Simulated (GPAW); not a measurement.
# AlCo3 (Pm-3m) in GPAW: settings compared

Aim: see how the results for AlCo3 move with the level of theory and the settings. Levels: PBEsol, LDA. Tasks: band structure, equation of state.

All numbers are computed with GPAW 26.7.0; they aren't measurements. Logs are shortened: lines on timing, memory, paths and dates and some standing lists are left out, and cuts for length are marked. The log counts tension as positive stress, the text compression.

**1. The structure**

Symmetry: Pm-3m, No. 221, cubic system. Conventional cell: a = 3.575 Å, b = 3.575 Å, c = 3.575 Å, α = 90.00°, β = 90.00°, γ = 90.00°. Co (site symmetry 4/mmm) has 8 Co at 2.53 Å and 4 Al at 2.53 Å as nearest neighbours. Al (site symmetry m-3m) is surrounded by 12 Co at 2.53 Å.

The cell comes from a database or a generator and needn't be the stable form of this composition.

**2. Band structure, PBEsol, collinear spin, ferromagnetic start**

run.py reads:

```python
from ase import Atoms
from ase.dft.bandgap import bandgap
from ase.io import write
from ase.units import GPa
from gpaw import GPAW, PW, setup_paths

setup_paths.insert(0, '.')

atoms = Atoms(['Co', 'Co', 'Co', 'Al'],
              cell=[[3.574948, 0.0, 0.0],
                    [0.0, 3.574948, 0.0],
                    [0.0, 0.0, 3.574948]],
              scaled_positions=[[0.0, 0.5, 0.5],
                                [0.5, 0.0, 0.5],
                                [0.5, 0.5, 0.0],
                                [0.0, 0.0, 0.0]],
              pbc=True)
atoms.set_initial_magnetic_moments([2.0, 2.0, 2.0, 0.0])

calc = GPAW(mode=PW(600),
            xc='PBEsol',
            kpts={'size': (6, 6, 6), 'gamma': True},
            occupations={'name': 'fermi-dirac', 'width': 0.05},
            nbands=32,
            convergence={'density': 1e-05, 'energy': 1e-05},
            maxiter=150,
            txt='gpaw.txt')
atoms.calc = calc
energy = atoms.get_potential_energy()
forces = atoms.get_forces()
stress = atoms.get_stress()
calc.write('gs.gpw')
write('result.traj', atoms)
print(f'Energy: {energy:.6f} eV')
print('Forces (eV/A):')
print(forces.round(4))
print('Stress (GPa):', (stress / GPa).round(3))
print('Moments:', calc.get_magnetic_moments().round(3))
print('Fermi level:', round(calc.get_fermi_level(), 4), 'eV')
print(f'Gap: {bandgap(calc)[0]:.4f} eV, direct: {bandgap(calc, direct=True)[0]:.4f} eV')

path = atoms.cell.bandpath('GXMGRX,MR', npoints=100, eps=1e-4)
bs_calc = calc.fixed_density(kpts=path, symmetry='off', nbands=46,
                             convergence={'bands': 'CBM+6.0', 'eigenstates': 1e-6}, txt='bands.txt')
bs = bs_calc.band_structure()
bs.write('bs.json')
print(f'Gap on the path: {bandgap(bs_calc)[0]:.4f} eV')
```

Potentials or basis: PAW data sets generated in the run's folder for this functional, pw.

Command:

```console
$ gpaw-setup -f PBEsol Al Co
$ OMP_NUM_THREADS=1 python run.py
```

gpaw.txt:

```text
__  _  _
 | _ |_)|_||  |
 |__||  | ||/\| - 26.7.0

Input parameters:
  mode=PW(ecut=600.0),
  convergence={'density': 1e-05, 'energy': 1e-05},
  kpts=MonkhorstPack(size=(6, 6, 6), gamma=True),
  maxiter=150,
  nbands=32,
  occupations=Occupations(name='fermi-dirac', width=0.05),
  xc=XC(name='PBEsol')

Diagonalizing LCAO Hamiltonian
Converting LCAO to pw mode
   .--------.
  /|        |
 * |        |
 |Co        |
 | .--Co----.
 |/    Co  /
 Al-------*

Atoms  # Å, Bohr magnetons
|   | symbol |        x |        y |        z |    initial magnetic moments |
|---|--------|----------|----------|----------|-----------------------------|
| 0 |     Co | 0.000000 | 1.787474 | 1.787474 | ( 0.0000,  0.0000,  2.0000) |
| 1 |     Co | 1.787474 | 0.000000 | 1.787474 | ( 0.0000,  0.0000,  2.0000) |
| 2 |     Co | 1.787474 | 1.787474 | 0.000000 | ( 0.0000,  0.0000,  2.0000) |
| 3 |     Al | 0.000000 | 0.000000 | 0.000000 | ( 0.0000,  0.0000,  0.0000) |

Unit cell  # Å
| periodic |        x |        y |        z |  lengths |    angles |
|----------|----------|----------|----------|----------|-----------|
|      yes | 3.574948 | 0.000000 | 0.000000 | 3.574948 | 90.000000 |
|      yes | 0.000000 | 3.574948 | 0.000000 | 3.574948 | 90.000000 |
|      yes | 0.000000 | 0.000000 | 3.574948 | 3.574948 | 90.000000 |

Number of symmetries: 48
Symmetry operations  # r_c * U_cc + t_c -> r_c
|    | kind |            matrix            |
|----|------|------------------------------|
|  0 |  E   |  1, 0, 0,  0, 1, 0,  0, 0, 1 |
|  1 |  σ   |  1, 0, 0,  0, 1, 0,  0, 0,-1 |
|  2 |  σ   |  1, 0, 0,  0, 0, 1,  0, 1, 0 |
|  3 |  C4  |  1, 0, 0,  0, 0, 1,  0,-1, 0 |
|  4 |  C4  |  1, 0, 0,  0, 0,-1,  0, 1, 0 |
|  5 |  σ   |  1, 0, 0,  0, 0,-1,  0,-1, 0 |
|  6 |  σ   |  1, 0, 0,  0,-1, 0,  0, 0, 1 |
|  7 |  C2  |  1, 0, 0,  0,-1, 0,  0, 0,-1 |
|  8 |  σ   |  0, 1, 0,  1, 0, 0,  0, 0, 1 |
|  9 |  C2  |  0, 1, 0,  1, 0, 0,  0, 0,-1 |
| 10 |  C3  |  0, 1, 0,  0, 0, 1,  1, 0, 0 |
| 11 |  S6  |  0, 1, 0,  0, 0, 1, -1, 0, 0 |
| 12 |  S6  |  0, 1, 0,  0, 0,-1,  1, 0, 0 |
| 13 |  C3  |  0, 1, 0,  0, 0,-1, -1, 0, 0 |
| 14 |  C4  |  0, 1, 0, -1, 0, 0,  0, 0, 1 |
| 15 |  S4  |  0, 1, 0, -1, 0, 0,  0, 0,-1 |
| 16 |  C3  |  0, 0, 1,  1, 0, 0,  0, 1, 0 |
| 17 |  S6  |  0, 0, 1,  1, 0, 0,  0,-1, 0 |
| 18 |  σ   |  0, 0, 1,  0, 1, 0,  1, 0, 0 |
| 19 |  C4  |  0, 0, 1,  0, 1, 0, -1, 0, 0 |
| 20 |  C2  |  0, 0, 1,  0,-1, 0,  1, 0, 0 |
| 21 |  S4  |  0, 0, 1,  0,-1, 0, -1, 0, 0 |
| 22 |  S6  |  0, 0, 1, -1, 0, 0,  0, 1, 0 |
| 23 |  C3  |  0, 0, 1, -1, 0, 0,  0,-1, 0 |
| 24 |  S6  |  0, 0,-1,  1, 0, 0,  0, 1, 0 |
| 25 |  C3  |  0, 0,-1,  1, 0, 0,  0,-1, 0 |
| 26 |  C4  |  0, 0,-1,  0, 1, 0,  1, 0, 0 |
| 27 |  σ   |  0, 0,-1,  0, 1, 0, -1, 0, 0 |
| 28 |  S4  |  0, 0,-1,  0,-1, 0,  1, 0, 0 |
| 29 |  C2  |  0, 0,-1,  0,-1, 0, -1, 0, 0 |
| 30 |  C3  |  0, 0,-1, -1, 0, 0,  0, 1, 0 |
| 31 |  S6  |  0, 0,-1, -1, 0, 0,  0,-1, 0 |
| 32 |  C4  |  0,-1, 0,  1, 0, 0,  0, 0, 1 |
| 33 |  S4  |  0,-1, 0,  1, 0, 0,  0, 0,-1 |
| 34 |  S6  |  0,-1, 0,  0, 0, 1,  1, 0, 0 |
| 35 |  C3  |  0,-1, 0,  0, 0, 1, -1, 0, 0 |
| 36 |  C3  |  0,-1, 0,  0, 0,-1,  1, 0, 0 |
| 37 |  S6  |  0,-1, 0,  0, 0,-1, -1, 0, 0 |
| 38 |  σ   |  0,-1, 0, -1, 0, 0,  0, 0, 1 |
| 39 |  C2  |  0,-1, 0, -1, 0, 0,  0, 0,-1 |
| 40 |  σ   | -1, 0, 0,  0, 1, 0,  0, 0, 1 |
| 41 |  C2  | -1, 0, 0,  0, 1, 0,  0, 0,-1 |
| 42 |  C2  | -1, 0, 0,  0, 0, 1,  0, 1, 0 |
| 43 |  S4  | -1, 0, 0,  0, 0, 1,  0,-1, 0 |
| 44 |  S4  | -1, 0, 0,  0, 0,-1,  0, 1, 0 |
| 45 |  C2  | -1, 0, 0,  0, 0,-1,  0,-1, 0 |
| 46 |  C2  | -1, 0, 0,  0,-1, 0,  0, 0, 1 |
| 47 |  i   | -1, 0, 0,  0,-1, 0,  0, 0,-1 |

BZ-sampling:
  Number of BZ points: 216
  Number of IBZ points: 20

  Monkhorst-Pack size: [6, 6, 6]
  Monkhorst-Pack shift: [0.08333333333333333, 0.08333333333333333, 0.08333333333333333]

K-points  # in reciprocal-cell coordinates
|     |                                coordinates |     weight |
|-----|--------------------------------------------|------------|
|   0 | (  0.00000000,   0.00000000,   0.00000000) | 0.00462963 |
|   1 | (  0.16666667,   0.00000000,   0.00000000) | 0.02777778 |
|   2 | (  0.16666667,   0.16666667,   0.00000000) | 0.05555556 |
|   3 | (  0.16666667,   0.16666667,   0.16666667) | 0.03703704 |
|   4 | (  0.33333333,   0.00000000,   0.00000000) | 0.02777778 |
|   5 | (  0.33333333,   0.16666667,   0.00000000) | 0.11111111 |
|   6 | (  0.33333333,   0.16666667,   0.16666667) | 0.11111111 |
|   7 | (  0.33333333,   0.33333333,   0.00000000) | 0.05555556 |
|   8 | (  0.33333333,   0.33333333,   0.16666667) | 0.11111111 |
|   9 | (  0.33333333,   0.33333333,   0.33333333) | 0.03703704 |
| ... |                                            |            |
|  19 | (  0.50000000,   0.50000000,   0.50000000) | 0.00462963 |

Plane wave coefficients: 1568
Cutoff: 600.0 eV

Spin-components: 2 (collinear spins)
Bands:           32
Projectors:      23
Spin-degeneracy: 1
Datatype:        complex128

Parallelization:
  kpt:    1
  domain: 1
  band:   1

Density:
  Valence electrons: 30.0
  Components: 2
  Grid points: [21 21 21]
  Charge: 0.0  # |e|

Potential:
  Grid points: [21 21 21]

species:
  Co:
    name:    Cobalt
    Z:       27.0
    valence: 9
    core:    18
    charge:  0.0  # [|e|]
    compensation charges:
      type: gauss
      rc: 0.32  # [Å]
      lmax: 2
    cutoffs:
      filter: 1.87  # [Å]
      core: 2.55  # [Å]
    projectors
    | kind |    occ | energy [eV] | rcut [Å] |
    |------|--------|-------------|----------|
    |   4s |  2.000 |      -5.488 |    1.005 |
    |   4p |  0.000 |      -1.248 |    1.058 |
    |   3d |  7.000 |      -8.230 |    1.005 |
    |    s |        |      21.723 |    1.005 |
    |    p |        |      25.963 |    1.058 |
    |    d |        |      18.981 |    1.005 |

    Using partial waves for Co as LCAO basis

  Al:
    name:    Aluminium
    Z:       13.0
    valence: 3
    core:    10
    charge:  0.0  # [|e|]
    compensation charges:
      type: gauss
      rc: 0.34  # [Å]
      lmax: 2
    cutoffs:
      filter: 1.91  # [Å]
      core: 2.36  # [Å]
    projectors
    | kind |    occ | energy [eV] | rcut [Å] |
    |------|--------|-------------|----------|
    |   3s |  2.000 |      -7.715 |    1.085 |
    |   3p |  1.000 |      -2.689 |    1.085 |
    |    s |        |      19.497 |    1.085 |
    |    p |        |      24.522 |    1.085 |
    |    d |        |       0.000 |    1.085 |

    Using partial waves for Al as LCAO basis

Reference energy: -120196.709202  # eV

eigensolver:
  PPCG
  Converge bands: occupied
  niter=2

density mixing:
  MSR1-Mixer
  Pratt-step length: 0.05
  Maximum mixing coefficient: 0.75
  Old densities: 10
  SVD Regularization: 0.005
  Good broyden scale: 1.0
  Trust region scale: 1.0
  Backstep threshold: 4.0
  History deletion threshold: 6.0
  Fourier metric: weight=20.0, sigma=0.015

occupation numbers:
  Fermi-Dirac:
    width: 0.0500  # eV

poisson solver:
  ecut: 4800.0  # eV

xc functional:
  name: PBEsol with 2 nearest neighbor stencil

convergence criteria:
- Maximum integral of absolute [dens]ity change: 1e-05 electrons / valence electron
- Maximum [total energy] change in last 3 cyles: 1e-05 eV / valence electron
- Maximum integral of absolute [eigenst]ate change: 4e-08 eV^2 / valence electron
maximum number of iterations: 150

SCF iterations
|iter     | |      energy | eigst |  dens |  magmom |
|---------|-|-------------|-------|-------|---------|
|iter:   1| |  -31.444187 | +0.52 |       |  +6.0135|
|iter:   2| |  -31.464109 | -2.13 | -1.03 |  +5.9154|
|iter:   3| |  -31.629437 | -2.29 | -1.06 |  +4.4830|
|iter:   4| |  -31.655668 | -3.14 | -1.63 |  +4.0436|
|iter:   5| |  -31.657263 | -3.42 | -1.94 |  +3.9288|
|iter:   6| |  -31.655452 | -4.07 | -2.16 |  +3.8209|
|iter:   7| |  -31.655759 | -5.16 | -2.65 |  +3.7935|
|iter:   8| |  -31.655797 | -5.77 | -2.91 |  +3.8069|
|iter:   9| |  -31.655803c| -6.88 | -3.48 |  +3.8104|
|iter:  10| |  -31.655805c| -7.12 | -3.83 |  +3.8124|
|iter:  11| |  -31.655805c| -7.92c| -4.38 |  +3.8128|
|iter:  12| |  -31.655805c| -8.36c| -4.86 |  +3.8128|
|iter:  13| |  -31.655806c| -8.63c| -5.16c|  +3.8127|

Converged in 13 steps
Energy contributions relative to reference atoms: (reference = -120196.709202)

Energy contributions:
  Kinetic:          30.753925
  Coulomb:         -23.351159
  Zero:             -0.174139
  External:          0.000000
  Xc:              -38.856343
  Entropy:          -0.056178
  Spinorbit:         0.000000
  ----------------------------
  Free energy:     -31.683894
  Extrapolated:    -31.655806

dipole moment: (-15.783594, -15.783594, -15.783594)  # |e|*Ang

Total magnetic moment: (0.000000, 0.000000, 3.812702)

Local magnetic moments
|        x |        y |         z |
|----------|----------|-----------|
| 0.000000 | 0.000000 |  1.312270 |  # Co   0
| 0.000000 | 0.000000 |  1.312270 |  # Co   1
| 0.000000 | 0.000000 |  1.312270 |  # Co   2
| 0.000000 | 0.000000 | -0.053205 |  # Al   3

Fermi level: 9.883
Eigenvalues  # (at kpt = [0.000, 0.000, 0.000])
| band index |      eig [eV] | occ [0-1] |      eig [eV] | occ [0-1] |
|------------|---------------|-----------|---------------|-----------|
|          0 |        -0.167 |     1.000 |        -0.139 |     1.000 |
|        ... |               |           |               |           |
|          5 |         6.173 |     1.000 |         7.182 |     1.000 |
|          6 |         6.173 |     1.000 |         7.182 |     1.000 |
|          7 |         8.240 |     1.000 |         9.475 |     1.000 |
|          8 |         8.240 |     1.000 |         9.475 |     1.000 |
|          9 |         8.240 |     1.000 |         9.475 |     1.000 |
|         10 |         8.854 |     1.000 |        10.480 |     0.000 |
[... 8 lines left out ...]
|         19 |        16.551 |     0.000 |        17.207 |     0.000 |
|         20 |        16.551 |     0.000 |        17.207 |     0.000 |
|        ... |               |           |               |           |
|         31 |        29.664 |     0.000 |        29.848 |     0.000 |

No gap
No difference between direct/indirect transitions

Forces  # eV/Ang
|        x |       y |        z |
|----------|---------|----------|
|  0.00000 | 0.00000 |  0.00000 |  # Co   0
|  0.00000 | 0.00000 |  0.00000 |  # Co   1
|  0.00000 | 0.00000 |  0.00000 |  # Co   2
| -0.00000 | 0.00000 | -0.00000 |  # Al   3

Stress tensor  # eV/Ang^3
|         x |         y |        z |
|-----------|-----------|----------|
|  0.044709 | -0.000000 | 0.000000 |
| -0.000000 |  0.044709 | 0.000000 |
|  0.000000 |  0.000000 | 0.044709 |

# Writing to gs.gpw (mode='')
```

Run time: 3.7 min. Hardware: 1 thread of Arm Neoverse V1, shared host; peak memory 0.48 GiB.

What came out:

```yaml
Free_energy: -31.6839 eV
Pressure: -7.2 GPa
Band_gap_along_the_path: none (metal or under the smearing width)
Net_moment: 3.81 μB per cell
Site_moments: Co +1.31; Al -0.05 μB
```

Levels at the corners of the path, in eV from the Fermi level:
Spin up:
```tsv
point	band 13	band 14	band 15	band 16	band 17	band 18	band 19	band 20	band 21	band 22
Γ	-0.42	-0.17	-0.17	-0.17	0.73	0.73	0.73	6.67	6.67	7.18
X	-1.45	-1.45	-1.36	-0.91	-0.17	5.48	5.48	5.52	5.52	6.42
M	-1.69	-1.58	-1.19	-1.17	-0.75	0.78	0.78	8.12	8.13	8.13
Γ	-0.42	-0.17	-0.17	-0.17	0.73	0.73	0.73	6.67	6.67	7.18
R	-1.84	-1.30	-1.30	-0.42	-0.38	-0.38	-0.38	3.40	4.17	4.17
X	-1.45	-1.45	-1.36	-0.91	-0.17	5.48	5.48	5.52	5.52	6.42
M	-1.69	-1.58	-1.19	-1.17	-0.75	0.78	0.78	8.12	8.13	8.13
R	-1.84	-1.30	-1.30	-0.42	-0.38	-0.38	-0.38	3.40	4.17	4.17
```
Spin down:
| point | band 11 | band 12 | band 13 | band 14 | band 15 | band 16 |
| --- | --- | --- | --- | --- | --- | --- |
| Γ | 0.60 | 0.60 | 0.73 | 0.73 | 0.73 | 1.01 |
| X | -0.83 | -0.22 | -0.21 | -0.21 | 0.02 | 0.67 |
| M | -0.40 | -0.39 | -0.32 | -0.32 | 0.11 | 0.12 |
| Γ | 0.60 | 0.60 | 0.73 | 0.73 | 0.73 | 1.01 |
| R | -0.33 | -0.33 | -0.33 | -0.32 | -0.03 | -0.03 |
| X | -0.83 | -0.22 | -0.21 | -0.21 | 0.02 | 0.67 |
| M | -0.40 | -0.39 | -0.32 | -0.32 | 0.11 | 0.12 |
| R | -0.33 | -0.33 | -0.33 | -0.32 | -0.03 | -0.03 |

**3. Band structure, LDA, collinear spin, ferromagnetic start**

run.py: that of step 2 with these lines changed.

```diff
@@ -4,5 +4,3 @@
 from ase.units import GPa
-from gpaw import GPAW, PW, setup_paths
-
-setup_paths.insert(0, '.')
+from gpaw import GPAW, PW
 
@@ -20,3 +18,3 @@
 calc = GPAW(mode=PW(600),
-            xc='PBEsol',
+            xc='LDA',
             kpts={'size': (6, 6, 6), 'gamma': True},
```

Potentials or basis: the program's PAW data sets (release 1.2.1) made for this functional, pw.

Command:

```console
$ OMP_NUM_THREADS=1 python run.py
```

Wall time 3.8 min (1 thread of Arm Neoverse V1, shared host); peak memory 0.48 GiB.

It converged, with:

- Free energy: -33.1610 eV
- Pressure: -14.0 GPa
- Band gap along the path: none (metal or under the smearing width)
- Net moment: 3.72 μB per cell
- Site moments: Co +1.26; Al -0.04 μB

Levels at the corners of the path, in eV from the Fermi level:
Spin up:
| point | band 15 | band 16 | band 17 | band 18 | band 19 | band 20 |
| --- | --- | --- | --- | --- | --- | --- |
| Γ | -0.07 | -0.07 | 0.79 | 0.79 | 0.79 | 6.77 |
| X | -1.23 | -0.77 | -0.06 | 5.53 | 5.53 | 5.59 |
| M | -1.10 | -1.08 | -0.66 | 0.89 | 0.89 | 8.14 |
| Γ | -0.07 | -0.07 | 0.79 | 0.79 | 0.79 | 6.77 |
| R | -1.21 | -0.32 | -0.28 | -0.28 | -0.28 | 3.42 |
| X | -1.23 | -0.77 | -0.06 | 5.53 | 5.53 | 5.59 |
| M | -1.10 | -1.08 | -0.66 | 0.89 | 0.89 | 8.14 |
| R | -1.21 | -0.32 | -0.28 | -0.28 | -0.28 | 3.42 |
Spin down:
```csv
point,band 11,band 12,band 13,band 14,band 15,band 16
Γ,0.55,0.55,0.87,0.87,0.87,0.98
X,-0.84,-0.25,-0.20,-0.20,-0.01,0.63
M,-0.42,-0.40,-0.35,-0.35,0.10,0.14
Γ,0.55,0.55,0.87,0.87,0.87,0.98
R,-0.37,-0.37,-0.37,-0.13,-0.04,-0.04
X,-0.84,-0.25,-0.20,-0.20,-0.01,0.63
M,-0.42,-0.40,-0.35,-0.35,0.10,0.14
R,-0.37,-0.37,-0.37,-0.13,-0.04,-0.04
```

**4. Equation of state, LDA, collinear spin, ferromagnetic start**

run.py reads:

```python
from ase import Atoms
from ase.eos import EquationOfState
from ase.io import Trajectory
from ase.units import GPa
from gpaw import GPAW, PW

atoms = Atoms(['Co', 'Co', 'Co', 'Al'],
              cell=[[3.574948, 0.0, 0.0],
                    [0.0, 3.574948, 0.0],
                    [0.0, 0.0, 3.574948]],
              scaled_positions=[[0.0, 0.5, 0.5],
                                [0.5, 0.0, 0.5],
                                [0.5, 0.5, 0.0],
                                [0.0, 0.0, 0.0]],
              pbc=True)
atoms.set_initial_magnetic_moments([2.0, 2.0, 2.0, 0.0])

traj = Trajectory('eos.traj', 'w')
volumes, energies = [], []
for x in [0.94, 0.96, 0.98, 1.0, 1.02, 1.04, 1.06]:
    a = atoms.copy()
    a.set_cell(atoms.cell * x**(1 / 3), scale_atoms=True)
    calc = GPAW(mode=PW(600),
                xc='LDA',
                kpts={'size': (6, 6, 6), 'gamma': True},
                occupations={'name': 'fermi-dirac', 'width': 0.05},
                nbands=32,
                convergence={'density': 1e-05, 'energy': 1e-05},
                maxiter=150,
                txt=f'eos-{x:.2f}.txt')
    a.calc = calc
    energies.append(a.get_potential_energy(force_consistent=True))
    volumes.append(a.get_volume())
    p = -a.get_stress()[:3].mean() / GPa
    calc.write(f'eos-{x:.2f}.gpw')
    traj.write(a)
    print(f'{x:.2f} {volumes[-1]:10.4f} A^3 {energies[-1]:14.6f} eV {p:9.3f} GPa', flush=True)

v0, e0, B = EquationOfState(volumes, energies, eos='birchmurnaghan').fit()
print(f'V0 = {v0:.4f} A^3, E0 = {e0:.6f} eV, B0 = {B / GPa:.2f} GPa')
```

Command:

```console
$ OMP_NUM_THREADS=1 python run.py
```

Run time: 5.2 min. Hardware: 1 thread of Arm Neoverse V1, shared host; peak memory 0.34 GiB.

The run converged. Its results:

```
Equilibrium volume : 10.67 Å³/atom (rough: see the caveat)
Bulk modulus       : 222 GPa (rough)
```

Energy against volume, from the lowest point:
| volume (Å³/atom) | energy (meV/atom) |
| --- | --- |
| 10.737 | 0.00 |
| 10.965 | 4.96 |
| 11.194 | 15.98 |
| 11.422 | 32.01 |
| 11.651 | 52.96 |
| 11.879 | 78.02 |
| 12.108 | 106.88 |

Caveat: the minimum lies near or beyond the end of the volumes run.

**5. The reference run**

An earlier run on the cell as given: functional PBEsol; potentials or basis PAW data sets generated in the run's folder for this functional; cutoff 600 eV; basis pw; k mesh 8 × 8 × 8; occupations fermi-dirac, width 0.05 eV; collinear spin, ferromagnetic start; starting moments [2.0, 2.0, 2.0, 0.0] μB.

- Pressure: -7.1 GPa
- Band gap on the k mesh: none (metal or under the smearing width)
- Net moment: 3.86 μB per cell
- Site moments: Co +1.32; Al -0.05 μB

**6. The runs side by side**

```csv
task,level,potentials or basis,k mesh,band path,band points,pressure (GPa),moment (μB)
band structure,PBEsol,"PAW data sets generated in the run's folder for this functional, pw",6 × 6 × 6,"GXMGRX,MR",100,-7.2,3.81
band structure,LDA,"the program's PAW data sets (release 1.2.1) made for this functional, pw",6 × 6 × 6,"GXMGRX,MR",100,-14.0,3.72
equation of state,LDA,"the program's PAW data sets (release 1.2.1) made for this functional, pw",6 × 6 × 6,-,-,-,-
single point,PBEsol,"PAW data sets generated in the run's folder for this functional, pw",8 × 8 × 8,-,-,-7.1,3.86
```

Alike in all rows: spin collinear, ferromagnetic start; cell as given; cutoff (eV) 600; smearing fermi-dirac 0.05 eV.

Caveats: the minimum lies near or beyond the end of the volumes run (some runs).

Total energies depend on the potentials used, so only differences within one code and one set of settings carry meaning.
